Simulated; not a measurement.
# C6H2CaF3O: relaxing the atoms and harmonic vibrations

Aim: for C6H2CaF3O, 2 runs in a chain (relaxing the atoms and harmonic vibrations).

Method: DFT unrestricted PBE, Gaussian basis def2-TZVP.

**What is known from experiment.**

Calcium 3,4,5-trifluorophenoxide has been studied as a gas-phase radical cooled by a buffer gas. In one experiment it was made by reacting laser-ablated calcium with 3,4,5-trifluorophenol in a cryogenic neon cell at 20–25 K [2].

Two electronic transitions from the ground state $X$ appear in two-dimensional laser-induced fluorescence spectra. The 0–0 band of $A$–$X$ lies at 608.5 nm and that of $B$–$X$ near 603.5 nm [1]. A broad band of the diatomic CaF, from its $A\,^2\Pi$–$X\,^2\Sigma^+$ transition, overlaps the $B$–$X$ feature [1]. Both wavelengths correspond to differences between vibrationless levels, not to vertical excitation energies.

Vibrational frequencies in the $X$ state come from dispersed laser-induced fluorescence. The lowest among these values is the $\nu_1$ bend, of $B_1$ symmetry, at $50.2 \pm 0.8$ cm$^{-1}$ [2]. The $\nu_6$ stretch, of $A_1$ symmetry, was found at $266 \pm 3$ cm$^{-1}$ [1] and at $269.8 \pm 0.2$ cm$^{-1}$ [2], a difference slightly larger than the combined stated uncertainties; those from [2] cover only the statistical error of the fit. This level is in Fermi resonance with the combination $\nu_1+\nu_4$ [2], so its position is not that of an isolated mode, and a harmonic frequency is not its direct counterpart. For $\nu_8$ the two measurements agree, at $309 \pm 2$ cm$^{-1}$ [1] and $309.4 \pm 0.3$ cm$^{-1}$ [2]. Higher fundamentals include $\nu_{16}$ at $663 \pm 6$ cm$^{-1}$ and $\nu_{24}$ at $1173 \pm 6$ cm$^{-1}$ [1].

Sources

[1] "Functionalizing Aromatic Compounds with Optical Cycling Centers" (2022, arXiv:2202.01881)
[2] "Extending the large molecule limit: The role of Fermi resonance in developing a quantum functional group" (2023, arXiv:2311.07012)

This is context; the session makes no direct comparison.

### 1 The structure to begin with

Bond lengths: O1–C2 1.320 Å, C2–C3 1.392 Å, C3–C4 1.394 Å, C4–F5 1.340 Å, C4–C6 1.390 Å, C6–F7 1.340 Å, C6–C8 1.389 Å, C8–F9 1.340 Å, C2–C10 1.392 Å, C8–C10 1.392 Å, O1–Ca11 2.000 Å, C3–H12 1.084 Å, C10–H13 1.085 Å. Angles (14 of 19 angles, heavy atoms first): O1–C2–C3 119.4°, O1–C2–C10 119.6°, C3–C2–C10 120.9°, C2–O1–Ca11 180.0°, C2–C3–C4 118.9°, C3–C4–F5 119.0°, C3–C4–C6 120.8°, F5–C4–C6 120.1°, C4–C6–F7 120.2°, C4–C6–C8 119.5°, F7–C6–C8 120.3°, C6–C8–F9 120.1°, C6–C8–C10 120.6°, F9–C8–C10 119.3°.

Coordinates:

```xyz
13

O     0.0000    0.0000    2.7047
C     0.0000    0.0000    1.3847
C     0.0000   -1.2123    0.7008
C     0.0000   -1.1992   -0.6926
F     0.0000   -2.3647   -1.3544
C     0.0000    0.0005   -1.3937
F     0.0000   -0.0017   -2.7342
C     0.0000    1.2009   -0.6955
F     0.0000    2.3652   -1.3591
C     0.0000    1.2101    0.6963
Ca    0.0000    0.0000    4.7047
H     0.0000   -2.1652    1.2184
H     0.0000    2.1541    1.2320
```

### 2 Relaxing the atoms: C6H2CaF3O

Input file input.yaml:

```yaml
relax:
  f_tol: 0.001
  max_steps: 200
crystal:
  periodic: [false, false, false]
  atoms:
    - { symbol: O, position_ang: [0.0, 0.0, 2.704716] }
    - { symbol: C, position_ang: [0.0, 0.0, 1.384716] }
    - { symbol: C, position_ang: [-1.0e-06, -1.212306, 0.700807] }
    - { symbol: C, position_ang: [-1.0e-06, -1.199176, -0.692647] }
    - { symbol: F, position_ang: [1.0e-05, -2.364726, -1.35436] }
    - { symbol: C, position_ang: [2.0e-06, 0.000504, -1.393746] }
    - { symbol: F, position_ang: [4.0e-06, -0.001746, -2.73418] }
    - { symbol: C, position_ang: [-2.0e-06, 1.200872, -0.695467] }
    - { symbol: F, position_ang: [2.0e-06, 2.36517, -1.359092] }
    - { symbol: C, position_ang: [0.0, 1.210107, 0.696339] }
    - { symbol: Ca, position_ang: [0.0, 0.0, 4.704716] }
    - { symbol: H, position_ang: [3.0e-06, -2.165185, 1.218388] }
    - { symbol: H, position_ang: [1.0e-06, 2.154136, 1.231976] }
magnetization:
  spin_polarized: true
  initial_magnetization: 1
basis:
  gaussian: { orbitals: def2-TZVP }
hamiltonian:
  xc: pbe
```

Launch:

```bash
> dft run input.yaml --threads 8 --pin off --max-ram 16384MiB --backend cpu --events-out ev --progress --plain --runs-dir out
```

The program printed, cut to the lines that bear on the results:

```text
Warning: RAYON_NUM_THREADS=8 ignored (pool sized by the plan → 8); use --threads N
[...]
Functional definition: PBE
[...]
2154 factors; their error is unknown
[...]
mean field -34873.84260139 eV, -1281.5900772615 hartree, gradient 5.6e-5 eV, S^2 0.750242; 0 other end points of the search recorded, 0 dependent functions left out
[...]
reference -34873.84265614 eV, -1281.5900792734 hartree; 47, 46 occupied and 311, 312 virtual orbitals, 2154 factors
relax step   1: F+E_penalty+E_count = -34873.84260139 eV  Δ(F+E_penalty+E_count) = +0.000e0 eV  max|allowed force component| = 9.152e-1 eV/Å  Δτ_max = 0.0000 Å  (44 SCF iters, accepted)
[...]
relax step   5: F+E_penalty+E_count = -34873.89738517 eV  Δ(F+E_penalty+E_count) = -2.218e-5 eV  max|allowed force component| = 3.705e-3 eV/Å  Δτ_max = 0.0010 Å  (42 SCF iters, accepted)
[...]
relax step   6: F+E_penalty+E_count = -34873.89738596 eV  Δ(F+E_penalty+E_count) = -7.868e-7 eV  max|allowed force component| = 6.531e-4 eV/Å  Δτ_max = 0.0003 Å  (42 SCF iters, accepted)
2154 factors; their error is unknown
[...]
mean field -34873.89738596 eV, -1281.5920905573 hartree, gradient 1.1e-5 eV, S^2 0.750241; 1 other end points of the search recorded, 0 dependent functions left out
[...]
reference -34873.89744087 eV, -1281.5920925752 hartree; 47, 46 occupied and 311, 312 virtual orbitals, 2154 factors
Total energy: -34873.89744087 eV, -1281.5920925752 hartree
Atom 0 at    -0.000000    -0.001538     2.746580 Å, force    -0.000012     0.000003     0.000077 eV/Å
Atom 1 at    -0.000002    -0.001216     1.412391 Å, force     0.000042     0.000073    -0.000135 eV/Å
Atom 2 at     0.000003    -1.214842     0.694067 Å, force    -0.000015     0.000120     0.000178 eV/Å
Atom 3 at     0.000004    -1.195594    -0.693912 Å, force    -0.000012     0.000300    -0.000228 eV/Å
Atom 4 at     0.000004    -2.359020    -1.382886 Å, force     0.000005     0.000579    -0.000128 eV/Å
Atom 5 at     0.000002    -0.000532    -1.416141 Å, force     0.000015     0.000000     0.000039 eV/Å
Atom 6 at     0.000003    -0.000208    -2.764030 Å, force    -0.000004     0.000015     0.000653 eV/Å
Atom 7 at     0.000001     1.194180    -0.693333 Å, force    -0.000010    -0.000218    -0.000243 eV/Å
Atom 8 at     0.000000     2.357943    -1.381742 Å, force     0.000004    -0.000635    -0.000132 eV/Å
Atom 9 at     0.000001     1.212759     0.694655 Å, force    -0.000016    -0.000134     0.000206 eV/Å
Atom 10 at    -0.000001    -0.001949     4.759531 Å, force     0.000000    -0.000009    -0.000095 eV/Å
Atom 11 at     0.000003    -2.170211     1.217970 Å, force     0.000000    -0.000464    -0.000076 eV/Å
Atom 12 at    -0.000000     2.167880     1.219017 Å, force     0.000001     0.000368    -0.000115 eV/Å
Dipole moment:    -0.000001    -0.000312     1.368513 e Å
```

It took 44 s on 8 threads of Intel Xeon Platinum 8375C at 2.90GHz (Ice Lake), shared host; peak memory 0.94 GiB.

Relaxation path:

```csv
step,energy from step 1 (eV),largest force component (eV/Å)
1,0.0000,0.9152
2,-0.0463,0.4654
3,-0.0546,0.0819
4,-0.0548,0.0246
5,-0.0548,0.0037
6,-0.0548,0.0007
```

Step 1 is the start.

Before: Bond lengths: O1–C2 1.320 Å, C2–C3 1.392 Å, C3–C4 1.394 Å, C4–F5 1.340 Å, C4–C6 1.390 Å, C6–F7 1.340 Å, C6–C8 1.389 Å, C8–F9 1.340 Å, C2–C10 1.392 Å, C8–C10 1.392 Å, O1–Ca11 2.000 Å, C3–H12 1.084 Å, C10–H13 1.085 Å. Angles (14 of 19 angles, heavy atoms first): O1–C2–C3 119.4°, O1–C2–C10 119.6°, C3–C2–C10 120.9°, C2–O1–Ca11 180.0°, C2–C3–C4 118.9°, C3–C4–F5 119.0°, C3–C4–C6 120.8°, F5–C4–C6 120.1°, C4–C6–F7 120.2°, C4–C6–C8 119.5°, F7–C6–C8 120.3°, C6–C8–F9 120.1°, C6–C8–C10 120.6°, F9–C8–C10 119.3°.

After: Bond lengths: O1–C2 1.334 Å, C2–C3 1.410 Å, C3–C4 1.388 Å, C4–F5 1.352 Å, C4–C6 1.396 Å, C6–F7 1.348 Å, C6–C8 1.396 Å, C8–F9 1.352 Å, C2–C10 1.410 Å, C8–C10 1.388 Å, O1–Ca11 2.013 Å, C3–H12 1.090 Å, C10–H13 1.090 Å. Angles (14 of 19 angles, heavy atoms first): O1–C2–C3 120.6°, O1–C2–C10 120.6°, C3–C2–C10 118.8°, C2–O1–Ca11 180.0°, C2–C3–C4 119.8°, C3–C4–F5 119.8°, C3–C4–C6 121.9°, F5–C4–C6 118.2°, C4–C6–F7 121.2°, C4–C6–C8 117.7°, F7–C6–C8 121.2°, C6–C8–F9 118.2°, C6–C8–C10 121.9°, F9–C8–C10 119.8°.

### 3 Harmonic vibrations

It takes the final geometry of step 2.

Input file input.yaml:

```yaml
crystal:
  periodic: [false, false, false]
  atoms:
    - { symbol: O, position_ang: [-4.9e-07, -0.00153796, 2.7465795] }
    - { symbol: C, position_ang: [-1.67e-06, -0.00121626, 1.41239121] }
    - { symbol: C, position_ang: [2.8e-06, -1.21484178, 0.69406691] }
    - { symbol: C, position_ang: [3.73e-06, -1.19559445, -0.69391201] }
    - { symbol: F, position_ang: [4.3e-06, -2.35902032, -1.38288571] }
    - { symbol: C, position_ang: [1.65e-06, -0.00053223, -1.41614122] }
    - { symbol: F, position_ang: [3.37e-06, -0.00020847, -2.76402985] }
    - { symbol: C, position_ang: [1.5e-06, 1.19418042, -0.6933334] }
    - { symbol: F, position_ang: [8.0e-08, 2.35794267, -1.38174204] }
    - { symbol: C, position_ang: [7.5e-07, 1.21275919, 0.69465471] }
    - { symbol: Ca, position_ang: [-1.22e-06, -0.00194932, 4.75953077] }
    - { symbol: H, position_ang: [3.47e-06, -2.1702112, 1.21796979] }
    - { symbol: H, position_ang: [-2.6e-07, 2.16787971, 1.21901733] }
magnetization:
  spin_polarized: true
  initial_magnetization: 1
basis:
  gaussian: { orbitals: def2-TZVP }
hamiltonian:
  xc: pbe
phonons: {}
```

Launch:

```bash
> dft run input.yaml --threads 8 --pin off --max-ram 16384MiB --backend cpu --events-out ev --progress --plain --runs-dir out
```

The program printed, cut to the lines that bear on the results:

```text
Warning: RAYON_NUM_THREADS=8 ignored (pool sized by the plan → 8); use --threads N
[...]
Functional definition: PBE
[...]
2154 factors; their error is unknown
[...]
mean field -34873.89738596 eV, -1281.5920905574 hartree, gradient 8.7e-5 eV, S^2 0.750241; 2 other end points of the search recorded, 0 dependent functions left out
[...]
reference -34873.89744087 eV, -1281.5920925753 hartree; 47, 46 occupied and 311, 312 virtual orbitals, 2154 factors
[...]
2154 factors; their error is unknown
mean field -34873.89737680 eV, -1281.5920902209 hartree, gradient 3.7e-6 eV, S^2 0.750241; 0 other end points of the search recorded, 0 dependent functions left out
[...]
reference -34873.89743171 eV, -1281.5920922388 hartree; 47, 46 occupied and 311, 312 virtual orbitals, 2154 factors
[...]
2154 factors; their error is unknown
[...]
2154 factors; their error is unknown
mean field -34873.89719071 eV, -1281.5920833822 hartree, gradient 3.7e-6 eV, S^2 0.750241; 0 other end points of the search recorded, 0 dependent functions left out
[...]
reference -34873.89724563 eV, -1281.5920854002 hartree; 47, 46 occupied and 311, 312 virtual orbitals, 2154 factors
[...]
2154 factors; their error is unknown
[...]
mean field -34873.89717955 eV, -1281.5920829720 hartree, gradient 3.7e-6 eV, S^2 0.750241; 0 other end points of the search recorded, 0 dependent functions left out
[...]
reference -34873.89723446 eV, -1281.5920849900 hartree; 47, 46 occupied and 311, 312 virtual orbitals, 2154 factors
[...]
2154 factors; their error is unknown
mean field -34873.89718162 eV, -1281.5920830480 hartree, gradient 3.7e-6 eV, S^2 0.750241; 0 other end points of the search recorded, 0 dependent functions left out
[...]
reference -34873.89723653 eV, -1281.5920850659 hartree; 47, 46 occupied and 311, 312 virtual orbitals, 2154 factors
[...]
2154 factors; their error is unknown
```

### 4 The log goes on

Output, continued, cut to the lines that bear on the results:

```text
mean field -34873.89737956 eV, -1281.5920903223 hartree, gradient 3.7e-6 eV, S^2 0.750241; 0 other end points of the search recorded, 0 dependent functions left out
[...]
reference -34873.89743447 eV, -1281.5920923402 hartree; 47, 46 occupied and 311, 312 virtual orbitals, 2154 factors
[...]
2154 factors; their error is unknown
mean field -34873.89737954 eV, -1281.5920903214 hartree, gradient 3.7e-6 eV, S^2 0.750241; 0 other end points of the search recorded, 0 dependent functions left out
[...]
reference -34873.89743445 eV, -1281.5920923393 hartree; 47, 46 occupied and 311, 312 virtual orbitals, 2154 factors
[...]
2154 factors; their error is unknown
[...]
mean field -34873.89729538 eV, -1281.5920872287 hartree, gradient 3.7e-6 eV, S^2 0.750241; 0 other end points of the search recorded, 0 dependent functions left out
[...]
2154 factors; their error is unknown
[...]
mean field -34873.89729548 eV, -1281.5920872322 hartree, gradient 3.7e-6 eV, S^2 0.750241; 0 other end points of the search recorded, 0 dependent functions left out
[...]
reference -34873.89735039 eV, -1281.5920892501 hartree; 47, 46 occupied and 311, 312 virtual orbitals, 2154 factors
[...]
2154 factors; their error is unknown
mean field -34873.89734105 eV, -1281.5920889069 hartree, gradient 3.7e-6 eV, S^2 0.750241; 0 other end points of the search recorded, 0 dependent functions left out
[...]
reference -34873.89739596 eV, -1281.5920909248 hartree; 47, 46 occupied and 311, 312 virtual orbitals, 2154 factors
[...]
2154 factors; their error is unknown
mean field -34873.89734182 eV, -1281.5920889353 hartree, gradient 3.7e-6 eV, S^2 0.750241; 0 other end points of the search recorded, 0 dependent functions left out
[...]
reference -34873.89739673 eV, -1281.5920909533 hartree; 47, 46 occupied and 311, 312 virtual orbitals, 2154 factors
```

### 5 More of the same log

Output, continued, cut to the lines that bear on the results:

```text
[...]
2154 factors; their error is unknown
mean field -34873.89735673 eV, -1281.5920894833 hartree, gradient 3.7e-6 eV, S^2 0.750241; 0 other end points of the search recorded, 0 dependent functions left out
[...]
reference -34873.89741164 eV, -1281.5920915012 hartree; 47, 46 occupied and 311, 312 virtual orbitals, 2154 factors
[...]
2154 factors; their error is unknown
[...]
mean field -34873.89735681 eV, -1281.5920894862 hartree, gradient 3.7e-6 eV, S^2 0.750241; 0 other end points of the search recorded, 0 dependent functions left out
[...]
reference -34873.89741172 eV, -1281.5920915041 hartree; 47, 46 occupied and 311, 312 virtual orbitals, 2154 factors
[...]
2154 factors; their error is unknown
mean field -34873.89718010 eV, -1281.5920829920 hartree, gradient 3.7e-6 eV, S^2 0.750241; 0 other end points of the search recorded, 0 dependent functions left out
[...]
Atom 6 at     0.000003    -0.000208    -2.764030 Å, force     0.000000     0.000015     0.000651 eV/Å
Atom 7 at     0.000002     1.194180    -0.693333 Å, force     0.000000    -0.000224    -0.000246 eV/Å
Atom 8 at     0.000000     2.357943    -1.381742 Å, force     0.000000    -0.000632    -0.000132 eV/Å
Atom 9 at     0.000001     1.212759     0.694655 Å, force    -0.000000    -0.000134     0.000199 eV/Å
Atom 10 at    -0.000001    -0.001949     4.759531 Å, force    -0.000000    -0.000010    -0.000096 eV/Å
Atom 11 at     0.000003    -2.170211     1.217970 Å, force     0.000000    -0.000466    -0.000075 eV/Å
Atom 12 at    -0.000000     2.167880     1.219017 Å, force    -0.000000     0.000370    -0.000113 eV/Å
Dipole moment:    -0.000001    -0.000312     1.368514 e Å
Vibrations: 46.90 50.38 138.28 207.27 246.80 262.99 265.24 302.77 340.88 348.16 485.58 499.72 553.37 627.93 631.79 662.99 664.35 787.47 796.19 796.54 992.31 1029.35 1153.98 1161.30 1207.47 1317.13 1383.16 1429.37 1495.03 1576.27 1616.82 3139.71 3139.74 cm⁻¹, zero-point energy 1.819917 eV
```

Wall time 4.5 min (8 threads of Intel Xeon Platinum 8375C at 2.90GHz (Ice Lake), shared host); peak memory 2 GiB.

Harmonic frequencies from the force constants, with rigid motions projected out (i: imaginary):

| mode | cm⁻¹ |
| --- | --- |
| 1 | 47 |
| 2 | 50 |
| 3 | 138 |
| 4 | 207 |
| 5 | 247 |
| 6 | 263 |
| 7 | 265 |
| 8 | 303 |
| 9 | 341 |
| 10 | 348 |
| 11 | 486 |
| 12 | 500 |
| 13 | 554 |
| 14 | 628 |
| 15 | 632 |
| 16 | 663 |
| 17 | 665 |
| 18 | 788 |
| 19 | 796 |
| 20 | 797 |
| 21 | 993 |
| 22 | 1030 |
| 23 | 1154 |
| 24 | 1162 |
| 25 | 1208 |
| 26 | 1318 |
| 27 | 1384 |
| 28 | 1430 |
| 29 | 1496 |
| 30 | 1577 |
| 31 | 1618 |
| 32 | 3140 |
| 33 | 3140 |

### 6 Summary of results

```
step  energy above the lowest (eV)  charge  2S+1 typed  ⟨S²⟩  dipole (D)     time
   2                         0.000       0           2  0.75        6.57     44 s
   3                         0.000       0           2  0.75        6.57  4.5 min
```

```
                     quantity            value
harmonic frequencies (step 3)  47 to 3140 cm⁻¹
   zero-point energy (step 3)         1.820 eV
```

In step 3 all modes are real: a minimum.
